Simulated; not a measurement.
# WSe2: relaxation, part 2 of 3

The task: find the equilibrium structure of WSe2.

DFT PBE+D3(BJ), scalar-relativistic, plane waves, PAW. Earlier steps stand in the parts before.

### 3 Full relaxation

input.yaml, as its differences from that of step 2:

```diff
@@ -15,3 +15,3 @@
 kpoints:
-  mp_grid: { grid: [6, 6, 2] }
+  mp_grid: { grid: [9, 9, 2] }
 hamiltonian:
@@ -21,3 +21,3 @@
 scf:
-  occupations: { method: gaussian, width: 0.1 }
+  occupations: { method: gaussian, width: 0.02 }
 output:
@@ -26 +26,10 @@
   eigenvalues: true
+  write_density: true
+  write_potential: true
+  elf: true
+  volumetric_format: npy
+relax:
+  adjacent_minimum: "off"
+  f_tol: 0.005
+  max_steps: 80
+  cell: { stress_tol: 0.05 }
```

Launch:

```sh
dft run input.yaml --threads 4 --pin off --max-ram 8192MiB --backend cpu --events-out ev --progress --plain --runs-dir out
```

Output:

```text
Warning: RAYON_NUM_THREADS=4 ignored (pool sized by the plan → 4); use --threads N
Engine: dft, x86_64-unknown-linux-gnu
Pseudopotentials: kind: paw
Pseudopotential: W, paw, valence charge 14, recommended cutoff 420 eV (normal), <dir>
Pseudopotential: Se, paw, valence charge 16, recommended cutoff 420 eV (normal), <dir>
Functional definition: PBE
  parameter kappa = 0.804
  parameter beta = 0.06672455060314922
  exchange = pbe_x(kappa = kappa, mu = beta*pi^2/3)
  correlation = pbe_c(beta = beta)
Crystal: 6 atoms, lattice volume = 121.580 Å³
Basis set: ecut = 420 eV, 2419 PW (Γ), exchange–correlation on 48×48×180 points (8 copies of the dense FFT grid, shifted against one another)
Bands: 56, of which v1, the nominal top of the filled ones, is band 46 counted from 1 (45 counted from 0)
Symmetry: 24 space group operations
Space group: P63/mmc (ITA 194), of the structure as read, at distance tolerance 5.0e-5 Å
k-points: 24 of 162
Non-local potential: W, projectors of the file, l = 0: 3, l = 1: 2, l = 2: 2, l = 3: 1
Non-local potential: Se, projectors of the file, l = 0: 2, l = 1: 2, l = 2: 3, l = 3: 1
PAW form: soft (Blöchl's): semilocal exchange-correlation on the pseudo side does not see the compensation charge
PAW one-centre angular grid: W, 590 points (default); XC on 64 Gauss nodes
PAW one-centre angular grid: Se, 590 points (default); XC on 64 Gauss nodes
Initial density: superposition of atomic densities (chi_scale 0.1, normalization cell, long waves kept (reshape's long-wave potential 0.04 eV rms))
Initial wavefunctions: pseudopotential atomic-orbital guess
Functional: x = pbe(κ = 0.804, μ = 0.2195149727645171), c = pbe(β = 0.06672455060314922)
SCF iter   1: F=—  HF=-42655.231812 eV  |F-HF|=—  |Δ(HF+E_count)|=         —  Δρ=3.59e-2  dr2=5.38e0  ethr=3.10e-3  ⟨swp⟩=6.6  Hψ=4847  notcnv=0
preconditioner: auto → Resta (q_TF=auto, 2.604 Å⁻¹)  ε∞=6.1  [insulator: Δε(μ)=0.871 eV  Ē_g=8.972 eV  σ=0.020 eV  W_gap=1.00  n_scr=40 (ndim 8)  ℏωp=20.2 eV  f_vac=0.022  D(μ)=0.00/eV (n_scr^D=0)  ε∞_Penn≈6.1]
SCF iter   2: F=—  HF=-42654.456103 eV  |F-HF|=—  |Δ(HF+E_count)|=   7.76e-1  Δρ=2.24e-2  dr2=8.18e-1  ethr=3.10e-3  ⟨swp⟩=2.5  Hψ=1867  notcnv=0  defer=58
SCF iter   3: F=—  HF=-42654.275040 eV  |F-HF|=—  |Δ(HF+E_count)|=   1.81e-1  Δρ=8.64e-3  dr2=2.56e-1  ethr=8.89e-4  ⟨swp⟩=2.1  Hψ=1813  notcnv=0  defer=58
SCF iter   4: F=—  HF=-42654.231956 eV  |F-HF|=—  |Δ(HF+E_count)|=   4.31e-2  Δρ=2.38e-3  dr2=9.20e-3  ethr=2.79e-4  ⟨swp⟩=2.3  Hψ=1815  notcnv=0  defer=58
SCF iter   5: F=—  HF=-42654.233194 eV  |F-HF|=—  |Δ(HF+E_count)|=   1.24e-3  Δρ=1.03e-3  dr2=2.07e-3  ethr=1.00e-5  ⟨swp⟩=2.0  Hψ=2622  notcnv=0  defer=58
SCF iter   6: F=—  HF=-42654.234088 eV  |F-HF|=—  |Δ(HF+E_count)|=   8.94e-4  Δρ=4.09e-4  dr2=2.16e-4  ethr=2.25e-6  ⟨swp⟩=2.0  Hψ=2524  notcnv=0  defer=58
SCF iter   7: F=—  HF=-42654.234396 eV  |F-HF|=—  |Δ(HF+E_count)|=   3.07e-4  Δρ=9.35e-5  dr2=9.71e-6  ethr=2.35e-7  ⟨swp⟩=2.0  Hψ=1744  notcnv=0  defer=58
SCF iter   8: F=—  HF=-42654.234416 eV  |F-HF|=—  |Δ(HF+E_count)|=   2.08e-5  Δρ=3.17e-5  dr2=1.16e-6  ethr=1.05e-8  ⟨swp⟩=2.0  Hψ=2372  notcnv=0  defer=58
SCF iter   9: F=-42654.234420 eV  HF=-42654.234420 eV  |F-HF|=3.39e-8  |Δ(HF+E_count)|=   3.22e-6  Δρ=9.08e-6  dr2=6.63e-8  ethr=1.09e-10  ⟨swp⟩=13.4  Hψ=9905  notcnv=0
SCF 1 converged in 9 iterations: F = -42654.234420 eV  dr2 = 6.63e-8
relax step   1: F+E_penalty+E_count = -42654.23441973 eV  Δ(F+E_penalty+E_count) = +0.000e0 eV  max|allowed force component| = 1.735e-1 eV/Å  Δτ_max = 0.0000 Å  P = -0.091 GPa  Ω = 121.580 Å³  (9 SCF iters, dr2 threshold 1.00e-7 eV, accepted)
Crystal: 6 atoms, lattice volume = 114.066 Å³
Basis set: ecut = 420 eV, 2287 PW (Γ), exchange–correlation on 48×48×180 points (8 copies of the dense FFT grid, shifted against one another)
Initial density: handed on by an earlier stage of this run
Initial wavefunctions: those handed on with the density
iter 1 solved again at ethr=1.00e-4 eV; its pass at ethr=3.10e-3 eV (dr2=9.20e-2 eV) is discarded
SCF iter   1: F=—  HF=-42654.198018 eV  |F-HF|=—  |Δ(HF+E_count)|=         —  Δρ=7.14e-3  dr2=9.23e-2  ethr=1.00e-4  ⟨swp⟩=1.9  Hψ=5841  notcnv=0
preconditioner: auto → Resta (q_TF=auto, 2.632 Å⁻¹)  ε∞=6.3  [insulator: Δε(μ)=0.866 eV  Ē_g=9.072 eV  σ=0.020 eV  W_gap=1.00  n_scr=40 (ndim 8)  ℏωp=20.9 eV  f_vac=0.014  D(μ)=0.00/eV (n_scr^D=0)  ε∞_Penn≈6.3]
SCF iter   2: F=—  HF=-42654.182344 eV  |F-HF|=—  |Δ(HF+E_count)|=   1.57e-2  Δρ=3.92e-3  dr2=1.66e-2  ethr=1.00e-4  ⟨swp⟩=2.4  Hψ=1776  notcnv=0
SCF iter   3: F=—  HF=-42654.179400 eV  |F-HF|=—  |Δ(HF+E_count)|=   2.94e-3  Δρ=1.38e-3  dr2=5.24e-3  ethr=1.80e-5  ⟨swp⟩=2.9  Hψ=2576  notcnv=0
SCF iter   4: F=—  HF=-42654.178921 eV  |F-HF|=—  |Δ(HF+E_count)|=   4.79e-4  Δρ=6.63e-4  dr2=4.29e-4  ethr=5.70e-6  ⟨swp⟩=2.4  Hψ=2417  notcnv=0
SCF iter   5: F=—  HF=-42654.178992 eV  |F-HF|=—  |Δ(HF+E_count)|=   7.02e-5  Δρ=1.08e-4  dr2=2.34e-5  ethr=4.66e-7  ⟨swp⟩=2.0  Hψ=1820  notcnv=0
SCF iter   6: F=—  HF=-42654.179006 eV  |F-HF|=—  |Δ(HF+E_count)|=   1.43e-5  Δρ=7.32e-5  dr2=6.95e-6  ethr=2.54e-8  ⟨swp⟩=2.0  Hψ=2400  notcnv=0
SCF iter   7: F=-42654.179011 eV  HF=-42654.179010 eV  |F-HF|=2.45e-7  |Δ(HF+E_count)|=   4.32e-6  Δρ=1.60e-5  dr2=3.43e-7  ethr=6.52e-10  ⟨swp⟩=7.9  Hψ=10611  notcnv=0
SCF 2 converged in 7 iterations: F = -42654.179011 eV  dr2 = 3.43e-7
relax step   2: F+E_penalty+E_count = -42654.17901058 eV  Δ(F+E_penalty+E_count) = +5.541e-2 eV  max|allowed force component| = 4.514e-1 eV/Å  Δτ_max = 0.0996 Å  P = +0.950 GPa  Ω = 114.066 Å³  energy of the carried Pulay correction = +1.902e-3 eV  (7 SCF iters, dr2 threshold 6.00e-7 eV, rejected (line search))
Crystal: 6 atoms, lattice volume = 119.502 Å³
Basis set: ecut = 420 eV, 2347 PW (Γ), exchange–correlation on 48×48×180 points (8 copies of the dense FFT grid, shifted against one another)
iter 1 solved again at ethr=5.60e-5 eV; its pass at ethr=3.10e-3 eV (dr2=5.15e-2 eV) is discarded
SCF iter   1: F=—  HF=-42654.255939 eV  |F-HF|=—  |Δ(HF+E_count)|=         —  Δρ=4.99e-3  dr2=5.24e-2  ethr=5.60e-5  ⟨swp⟩=2.2  Hψ=5779  notcnv=0
preconditioner: auto → Resta (q_TF=auto, 2.612 Å⁻¹)  ε∞=6.1  [insulator: Δε(μ)=1.035 eV  Ē_g=9.004 eV  σ=0.020 eV  W_gap=1.00  n_scr=40 (ndim 8)  ℏωp=20.4 eV  f_vac=0.038  D(μ)=0.00/eV (n_scr^D=0)  ε∞_Penn≈6.1]
SCF iter   2: F=—  HF=-42654.247052 eV  |F-HF|=—  |Δ(HF+E_count)|=   8.89e-3  Δρ=2.75e-3  dr2=9.37e-3  ethr=5.60e-5  ⟨swp⟩=2.5  Hψ=1797  notcnv=0
SCF iter   3: F=—  HF=-42654.245513 eV  |F-HF|=—  |Δ(HF+E_count)|=   1.54e-3  Δρ=9.69e-4  dr2=2.82e-3  ethr=1.02e-5  ⟨swp⟩=3.0  Hψ=2636  notcnv=0
SCF iter   4: F=—  HF=-42654.245342 eV  |F-HF|=—  |Δ(HF+E_count)|=   1.71e-4  Δρ=4.72e-4  dr2=2.56e-4  ethr=3.07e-6  ⟨swp⟩=2.1  Hψ=1896  notcnv=0
SCF iter   5: F=—  HF=-42654.245405 eV  |F-HF|=—  |Δ(HF+E_count)|=   6.27e-5  Δρ=8.46e-5  dr2=1.51e-5  ethr=2.78e-7  ⟨swp⟩=2.2  Hψ=2229  notcnv=0
SCF iter   6: F=—  HF=-42654.245385 eV  |F-HF|=—  |Δ(HF+E_count)|=   2.04e-5  Δρ=6.33e-5  dr2=5.48e-6  ethr=1.64e-8  ⟨swp⟩=2.0  Hψ=2399  notcnv=0
SCF iter   7: F=—  HF=-42654.245392 eV  |F-HF|=—  |Δ(HF+E_count)|=   7.42e-6  Δρ=1.12e-5  dr2=2.04e-7  ethr=5.96e-9  ⟨swp⟩=2.2  Hψ=1918  notcnv=0
SCF iter   8: F=—  HF=-42654.245393 eV  |F-HF|=—  |Δ(HF+E_count)|=   4.83e-7  Δρ=4.18e-6  dr2=1.77e-8  ethr=2.22e-10  ⟨swp⟩=2.1  Hψ=2221  notcnv=0
SCF iter   9: F=—  HF=-42654.245393 eV  |F-HF|=—  |Δ(HF+E_count)|=   3.14e-8  Δρ=8.80e-7  dr2=9.21e-10  ethr=1.93e-11  ⟨swp⟩=2.1  Hψ=2376  notcnv=0
SCF iter  10: F=-42654.245393 eV  HF=-42654.245393 eV  |F-HF|=3.64e-11  |Δ(HF+E_count)|=   1.11e-9  Δρ=2.03e-7  dr2=5.37e-11  ethr=1.00e-12  ⟨swp⟩=5.0  Hψ=7331  notcnv=0
SCF 3 converged in 10 iterations: F = -42654.245393 eV  dr2 = 5.37e-11
relax step   3: F+E_penalty+E_count = -42654.24539264 eV  Δ(F+E_penalty+E_count) = -1.097e-2 eV  max|allowed force component| = 9.095e-3 eV/Å  Δτ_max = 0.0306 Å  P = -0.178 GPa  Ω = 119.502 Å³  energy of the carried Pulay correction = +5.142e-4 eV  (10 SCF iters, accepted)
Crystal: 6 atoms, lattice volume = 119.102 Å³
iter 1 solved again at ethr=2.04e-7 eV; its pass at ethr=3.10e-3 eV (dr2=1.88e-4 eV) is discarded
SCF iter   1: F=—  HF=-42654.245809 eV  |F-HF|=—  |Δ(HF+E_count)|=         —  Δρ=3.66e-4  dr2=1.87e-4  ethr=2.04e-7  ⟨swp⟩=2.6  Hψ=5748  notcnv=0
preconditioner: auto → Resta (q_TF=auto, 2.613 Å⁻¹)  ε∞=6.1  [insulator: Δε(μ)=0.998 eV  Ē_g=9.008 eV  σ=0.020 eV  W_gap=1.00  n_scr=40 (ndim 8)  ℏωp=20.4 eV  f_vac=0.028  D(μ)=0.00/eV (n_scr^D=0)  ε∞_Penn≈6.1]
SCF iter   2: F=—  HF=-42654.245756 eV  |F-HF|=—  |Δ(HF+E_count)|=   5.24e-5  Δρ=1.99e-4  dr2=3.87e-5  ethr=2.04e-7  ⟨swp⟩=2.0  Hψ=1476  notcnv=0
SCF iter   3: F=—  HF=-42654.245752 eV  |F-HF|=—  |Δ(HF+E_count)|=   4.29e-6  Δρ=6.48e-5  dr2=1.07e-5  ethr=4.20e-8  ⟨swp⟩=3.0  Hψ=2380  notcnv=0
SCF iter   4: F=—  HF=-42654.245752 eV  |F-HF|=—  |Δ(HF+E_count)|=   1.47e-7  Δρ=3.27e-5  dr2=1.25e-6  ethr=1.16e-8  ⟨swp⟩=2.2  Hψ=1713  notcnv=0
SCF iter   5: F=-42654.245752 eV  HF=-42654.245752 eV  |F-HF|=3.45e-8  |Δ(HF+E_count)|=   4.69e-7  Δρ=6.90e-6  dr2=1.17e-7  ethr=2.18e-10  ⟨swp⟩=6.8  Hψ=9709  notcnv=0
SCF 4 converged in 5 iterations: F = -42654.245752 eV  dr2 = 1.17e-7
relax step   4: F+E_penalty+E_count = -42654.24575240 eV  Δ(F+E_penalty+E_count) = -3.598e-4 eV  max|allowed force component| = 9.761e-3 eV/Å  Δτ_max = 0.0047 Å  P = -0.057 GPa  Ω = 119.102 Å³  energy of the carried Pulay correction = +6.142e-4 eV  (5 SCF iters, dr2 threshold 2.01e-7 eV, accepted)
Crystal: 6 atoms, lattice volume = 119.074 Å³
iter 1 solved again at ethr=4.21e-9 eV; its pass at ethr=3.10e-3 eV (dr2=3.87e-6 eV) is discarded
SCF iter   1: F=—  HF=-42654.245791 eV  |F-HF|=—  |Δ(HF+E_count)|=         —  Δρ=3.23e-5  dr2=3.87e-6  ethr=4.21e-9  ⟨swp⟩=2.1  Hψ=5228  notcnv=0
preconditioner: auto → Resta (q_TF=auto, 2.613 Å⁻¹)  ε∞=6.1  [insulator: Δε(μ)=0.998 eV  Ē_g=9.010 eV  σ=0.020 eV  W_gap=1.00  n_scr=40 (ndim 8)  ℏωp=20.4 eV  f_vac=0.028  D(μ)=0.00/eV (n_scr^D=0)  ε∞_Penn≈6.1]
SCF iter   2: F=—  HF=-42654.245771 eV  |F-HF|=—  |Δ(HF+E_count)|=   2.08e-5  Δρ=1.42e-5  dr2=3.05e-7  ethr=4.21e-9  ⟨swp⟩=2.0  Hψ=1492  notcnv=0
SCF iter   3: F=—  HF=-42654.245771 eV  |F-HF|=—  |Δ(HF+E_count)|=   6.50e-9  Δρ=8.32e-6  dr2=1.34e-7  ethr=3.31e-10  ⟨swp⟩=2.7  Hψ=2369  notcnv=0
SCF iter   4: F=-42654.245771 eV  HF=-42654.245771 eV  |F-HF|=1.83e-9  |Δ(HF+E_count)|=   2.74e-8  Δρ=1.99e-6  dr2=6.36e-9  ethr=2.24e-11  ⟨swp⟩=6.0  Hψ=8978  notcnv=0
SCF 5 converged in 4 iterations: F = -42654.245771 eV  dr2 = 6.36e-9
relax step   5: F+E_penalty+E_count = -42654.24577058 eV  Δ(F+E_penalty+E_count) = -1.817e-5 eV  max|allowed force component| = 1.761e-3 eV/Å  Δτ_max = 0.0001 Å  P = -0.008 GPa  Ω = 119.074 Å³  energy of the carried Pulay correction = +6.211e-4 eV  (4 SCF iters, dr2 threshold 2.06e-8 eV, accepted)
Initial wavefunctions: pseudopotential atomic-orbital guess (no wavefunctions were taken with the density)
iter 1 solved again at ethr=1.19e-7 eV; its pass at ethr=3.10e-3 eV (dr2=1.09e-4 eV) is discarded
SCF iter   1: F=—  HF=-42654.245199 eV  |F-HF|=—  |Δ(HF+E_count)|=         —  Δρ=3.74e-5  dr2=2.80e-7  ethr=1.19e-7  ⟨swp⟩=3.7  Hψ=8194  notcnv=0
preconditioner: auto → Resta (q_TF=auto, 2.613 Å⁻¹)  ε∞=6.1  [insulator: Δε(μ)=0.998 eV  Ē_g=9.011 eV  σ=0.020 eV  W_gap=1.00  n_scr=40 (ndim 8)  ℏωp=20.4 eV  f_vac=0.030  D(μ)=0.00/eV (n_scr^D=0)  ε∞_Penn≈6.1]
SCF iter   2: F=—  HF=-42654.245177 eV  |F-HF|=—  |Δ(HF+E_count)|=   2.13e-5  Δρ=2.02e-5  dr2=9.30e-8  ethr=3.05e-10  ⟨swp⟩=2.0  Hψ=2401  notcnv=0
SCF iter   3: F=—  HF=-42654.245178 eV  |F-HF|=—  |Δ(HF+E_count)|=   7.38e-8  Δρ=4.25e-6  dr2=1.71e-8  ethr=1.01e-10  ⟨swp⟩=2.0  Hψ=2048  notcnv=0
SCF iter   4: F=—  HF=-42654.245178 eV  |F-HF|=—  |Δ(HF+E_count)|=   1.06e-9  Δρ=8.96e-7  dr2=8.76e-10  ethr=1.85e-11  ⟨swp⟩=2.4  Hψ=2297  notcnv=0
SCF iter   5: F=—  HF=-42654.245178 eV  |F-HF|=—  |Δ(HF+E_count)|=  4.80e-10  Δρ=3.54e-7  dr2=1.39e-10  ethr=1.00e-12  ⟨swp⟩=2.2  Hψ=1892  notcnv=0
SCF iter   6: F=-42654.245178 eV  HF=-42654.245178 eV  |F-HF|=2.18e-11  |Δ(HF+E_count)|=  2.40e-10  Δρ=1.03e-7  dr2=2.09e-11  ethr=1.00e-12  ⟨swp⟩=6.0  Hψ=6212  notcnv=0
SCF 6 converged in 6 iterations: F = -42654.245178 eV  dr2 = 2.09e-11
relax step   6: F+E_penalty+E_count = -42654.24517751 eV  Δ(F+E_penalty+E_count) = +5.931e-4 eV  max|allowed force component| = 1.614e-3 eV/Å  Δτ_max = 0.0000 Å  P = -0.010 GPa  Ω = 119.074 Å³  stress off target by 1.50e-2 GPa  SCF on the basis re-selected at this cell (its energy is not comparable with the rows above)  (6 SCF iters)
basis re-selected at this cell: Δ(F+E_penalty+E_count) = +5.931e-4 eV, ΔP = -0.001 GPa vs the last step (what re-selecting the basis moved, of the pressure what is left beyond the Pulay correction that the steps carried, after the strain that the cell walked since its last selection, with what the two solves' SCF thresholds leave and, on support functions, any second-order correction that the steps lacked; it is no measure of the basis error at this ecutwfc). This SCF's stress stands 1.50e-2 GPa from its target on what of the cell is left free (relax.cell.stress_tol is 5.00e-2 GPa) and its largest allowed force component is 1.61e-3 eV/Å (relax.f_tol is 5.00e-3 eV/Å): within both
SCF converged after 6 iterations
Free energy (F): -42654.245178 eV
Harris-Foulkes:  -42654.245178 eV  (|F-HF|=2.18e-11)
Internal energy: -42654.245178 eV  (E = F + TS)
E sigma→0 (E₀):  -42654.245178 eV
Fermi energy:    13.459411 eV
--- Per-component energies (eV) ---
  E_band       = -1685.171750
  E_kinetic    = 1290.417603
  E_local      = -11863.872371  (includes V_loc(G=0)·N_el)
  E_nonlocal   = -1467.601371
  E_hartree    = 6129.446338
  E_xc         = -878.195682
  E_vxc        = -827.672186  (∫ρ·V_xc dr)
  E_paw        = -25675.007028  (= ΣΔE_a)
  E_vpaw       = -1075.334590  (= ΣTr[D̂ρ^β])
  E_aug_tail   = -0.001265  (compensation charges beyond the density's cutoff)
  E_ewald      = -10186.577616
  E_disp       = -2.853787  (pairwise vdW)
  E_smearing   = -0.000000  (= −TS)
  E_closure    = 0.000000  (closes the sum)
  Σ components = -42654.245178   (vs F -42654.245178, Δ=0.00e0)
--- Forces (eV/Å), atoms counted from 1 ---
  atom   1  W      0.00000000    -0.00000000     0.00000000
  atom   2  W     -0.00000000     0.00000000     0.00000000
  atom   3  Se     0.00000000    -0.00000000     0.00161439
  atom   4  Se    -0.00000000     0.00000000     0.00161439
  atom   5  Se     0.00000000    -0.00000000    -0.00161439
  atom   6  Se    -0.00000000     0.00000000    -0.00161439
  max |Σ_I F_I| component: 3.01e-17 eV/Å
--- Stress (GPa, compression-positive) ---
       -0.007088      -0.000000       0.000000
       -0.000000      -0.007088      -0.000000
        0.000000      -0.000000      -0.015045
  P = ⅓ Tr σ = -0.0097 GPa (-0.097 kbar)
--- Band table (eV; the first three rows and the last of 24) ---
  k-point 0: bands = ["-61.3238", "-61.3238", "-34.9205", "-34.9205", "-34.9205", "-34.9205", "-34.9200", "-34.9200", "-34.9199", "-34.9199", "-34.8935", "-34.8935", "-34.8931", "-34.8931", "-34.8924", "-34.8924", "-34.8920", "-34.8920", "-34.8825", "-34.8822", "-34.8805", "-34.8802", "-25.5870", "-25.5869", "-25.4450", "-25.4450", "-25.4450", "-25.4450", "-2.3938", "-2.0759", "-1.2620", "-0.7406", "5.6922", "6.9655", "9.1658", "10.3266", "10.3266", "10.3489", "10.3489", "11.4358", "11.4358", "11.5069", "11.5069", "11.7652", "12.0000", "12.9611", "15.5933", "15.5933", "15.6412", "15.6412", "15.6586", "15.6586", "15.9014", "15.9014", "17.5204", "18.2014"]
  k-point 1: bands = ["-61.3238", "-61.3238", "-34.9205", "-34.9205", "-34.9205", "-34.9205", "-34.9199", "-34.9199", "-34.9199", "-34.9199", "-34.8933", "-34.8933", "-34.8933", "-34.8933", "-34.8922", "-34.8922", "-34.8922", "-34.8922", "-34.8824", "-34.8824", "-34.8803", "-34.8803", "-25.5870", "-25.5870", "-25.4450", "-25.4450", "-25.4450", "-25.4450", "-2.2643", "-2.2643", "-0.9755", "-0.9755", "6.2105", "6.2105", "10.2988", "10.2988", "10.3375", "10.3375", "10.3375", "10.3375", "11.4713", "11.4713", "11.4713", "11.4713", "12.7565", "12.7565", "15.5927", "15.5927", "15.5927", "15.5927", "15.8039", "15.8039", "15.8039", "15.8039", "17.8934", "17.8934"]
  k-point 2: bands = ["-61.3225", "-61.3225", "-34.9204", "-34.9204", "-34.9201", "-34.9200", "-34.9200", "-34.9199", "-34.9195", "-34.9194", "-34.8936", "-34.8936", "-34.8932", "-34.8932", "-34.8927", "-34.8925", "-34.8923", "-34.8920", "-34.8823", "-34.8819", "-34.8803", "-34.8799", "-25.5811", "-25.5811", "-25.4737", "-25.4737", "-25.4517", "-25.4517", "-2.2058", "-1.8899", "-1.1543", "-0.6554", "5.9340", "7.2035", "9.0073", "9.7672", "9.8159", "10.4981", "10.5367", "10.7058", "11.1229", "11.2076", "11.3560", "11.8117", "12.1347", "12.6333", "15.0912", "15.2934", "15.3870", "15.4070", "15.4309", "15.6977", "15.8503", "16.0071", "18.4734", "19.0432"]
  k-point 23: bands = ["-61.3118", "-61.3118", "-34.9187", "-34.9187", "-34.9174", "-34.9174", "-34.9173", "-34.9173", "-34.9172", "-34.9172", "-34.8953", "-34.8953", "-34.8944", "-34.8944", "-34.8934", "-34.8934", "-34.8933", "-34.8933", "-34.8800", "-34.8800", "-34.8777", "-34.8777", "-25.6259", "-25.6259", "-25.5996", "-25.5996", "-25.5307", "-25.5307", "0.1121", "0.1121", "0.1926", "0.1926", "7.1670", "7.1670", "7.2662", "7.2662", "8.2212", "8.2212", "8.5203", "8.5203", "9.5555", "9.5555", "10.1627", "10.1627", "12.6001", "12.6001", "14.3387", "14.3387", "15.3121", "15.3121", "16.1391", "16.1391", "17.2951", "17.2951", "19.1916", "19.1916"]
--- Relaxed structure (5 steps of the walk, 4 accepted, 1 SCFs on fresh bases) ---
  F+E_penalty+E_count = -42654.24517751 eV   max|allowed force component| = 1.614e-3 eV/Å   (the final SCF, on the basis selected at the relaxed cell)
  cell:  # Å, volume = 119.0744 Å³
    - [3.2790216105878045, -2.8771285159147934e-11, -1.6201100748642298e-33]
    - [-1.6395108052689857, 2.8397160143415894, 1.4008156613163715e-33]
    - [-6.723032336441202e-33, 2.68921293457648e-33, 12.78789786588002]
  atoms:
    - { symbol: W, position: [0.3333333333333333, 0.6666666666666667, 0.24999999999999997] }
    - { symbol: W, position: [0.6666666666666667, 0.3333333333333334, 0.7499999999999999] }
    - { symbol: Se, position: [0.3333333333333333, 0.6666666666666667, 0.6182859555555377] }
    - { symbol: Se, position: [0.6666666666666667, 0.3333333333333334, 0.11828595555553773] }
    - { symbol: Se, position: [0.3333333333333333, 0.6666666666666667, 0.8817140444444623] }
    - { symbol: Se, position: [0.6666666666666667, 0.3333333333333334, 0.3817140444444622] }
```

It took 19 s on 4 threads of AMD EPYC 7R43 (Zen 3), shared host; peak memory 0.62 GiB.

Relaxation path:

```
step  E - E(step 1) (eV/cell)  largest force component (eV/Å)  pressure (GPa)  volume (Å³)
   1                   0.0000                          0.1735           -0.09       121.58
   2                   0.0554                          0.4514            0.95       114.07
   3                  -0.0110                          0.0091           -0.18       119.50
   4                  -0.0113                          0.0098           -0.06       119.10
   5                  -0.0114                          0.0018           -0.01       119.07
   6                  -0.0108                          0.0016           -0.01       119.07
```

Step 1 is the start. Step 6 repeats the geometry before it on a plane-wave basis chosen anew for that cell, so its energy need not be comparable with the rows above. Step 2 was tried and not accepted.

|  | before | after | change |
| --- | --- | --- | --- |
| a (Å) | 3.290 | 3.279 | -0.3 % |
| b (Å) | 3.290 | 3.279 | -0.3 % |
| c (Å) | 12.970 | 12.788 | -1.4 % |
| volume (Å³/atom) | 20.26 | 19.85 | -2.1 % |
| shortest distance (Å) | 2.531 | 2.534 | +0.1 % |
| space group (0.01 Å) | P6_3/mmc | P6_3/mmc | same |

Forces and stress were held to the start's 24 operations: a distortion of lower symmetry was not tested.

Density in a lattice plane of the grid's cell (edges 3.28 and 12.79 Å, at 0.333 of the third edge), which holds W and Se.

Ten even steps from ' ' (0.05 e/Å³) to '@' (29.29 e/Å³):
```
            
            
            
        ..  
      ......
        ..  
            
            
            
            
            
      ..@@  
        --  
            
            
            
        --  
      ..@@  
            
            
```
Columns run along the first of these edges and rows up along the second, over one cell in 6 and 20 even steps from the bottom left corner. Atoms in the plane (fractional): W at (0.67, 0.75), Se at (0.67, 0.12), Se at (0.67, 0.38).

ELF in the same plane.

Values, 12 rows by 6 columns:
```
0.64 0.74 0.62 0.24 0.08 0.21
0.57 0.63 0.56 0.27 0.26 0.26
0.21 0.35 0.24 0.67 0.09 0.69
0.57 0.63 0.56 0.27 0.26 0.26
0.64 0.74 0.62 0.24 0.08 0.21
0.05 0.07 0.05 0.18 0.39 0.18
0.64 0.11 0.63 0.78 0.59 0.78
0.57 0.18 0.56 0.71 0.54 0.71
0.21 0.38 0.23 0.19 0.18 0.20
0.57 0.18 0.56 0.71 0.54 0.71
0.64 0.11 0.63 0.78 0.59 0.78
0.05 0.07 0.05 0.18 0.39 0.18
```
Columns run along the first of these edges and rows up along the second, over one cell in 6 and 12 even steps from the bottom left corner. Atoms in the plane (fractional): W at (0.67, 0.75), Se at (0.67, 0.12), Se at (0.67, 0.38).

Both are smooth fields of the valence electrons: close to the nuclei they are not physical.

The highest ELF values outside the cores: 0.89 beside Se, off the lines to its neighbours, 0.9 Å from Se; 0.79 on the Se–W line, 0.9 Å from Se; 0.51 between the atoms, 1.9 Å from W.

(Part 2 of 3 ends here.)
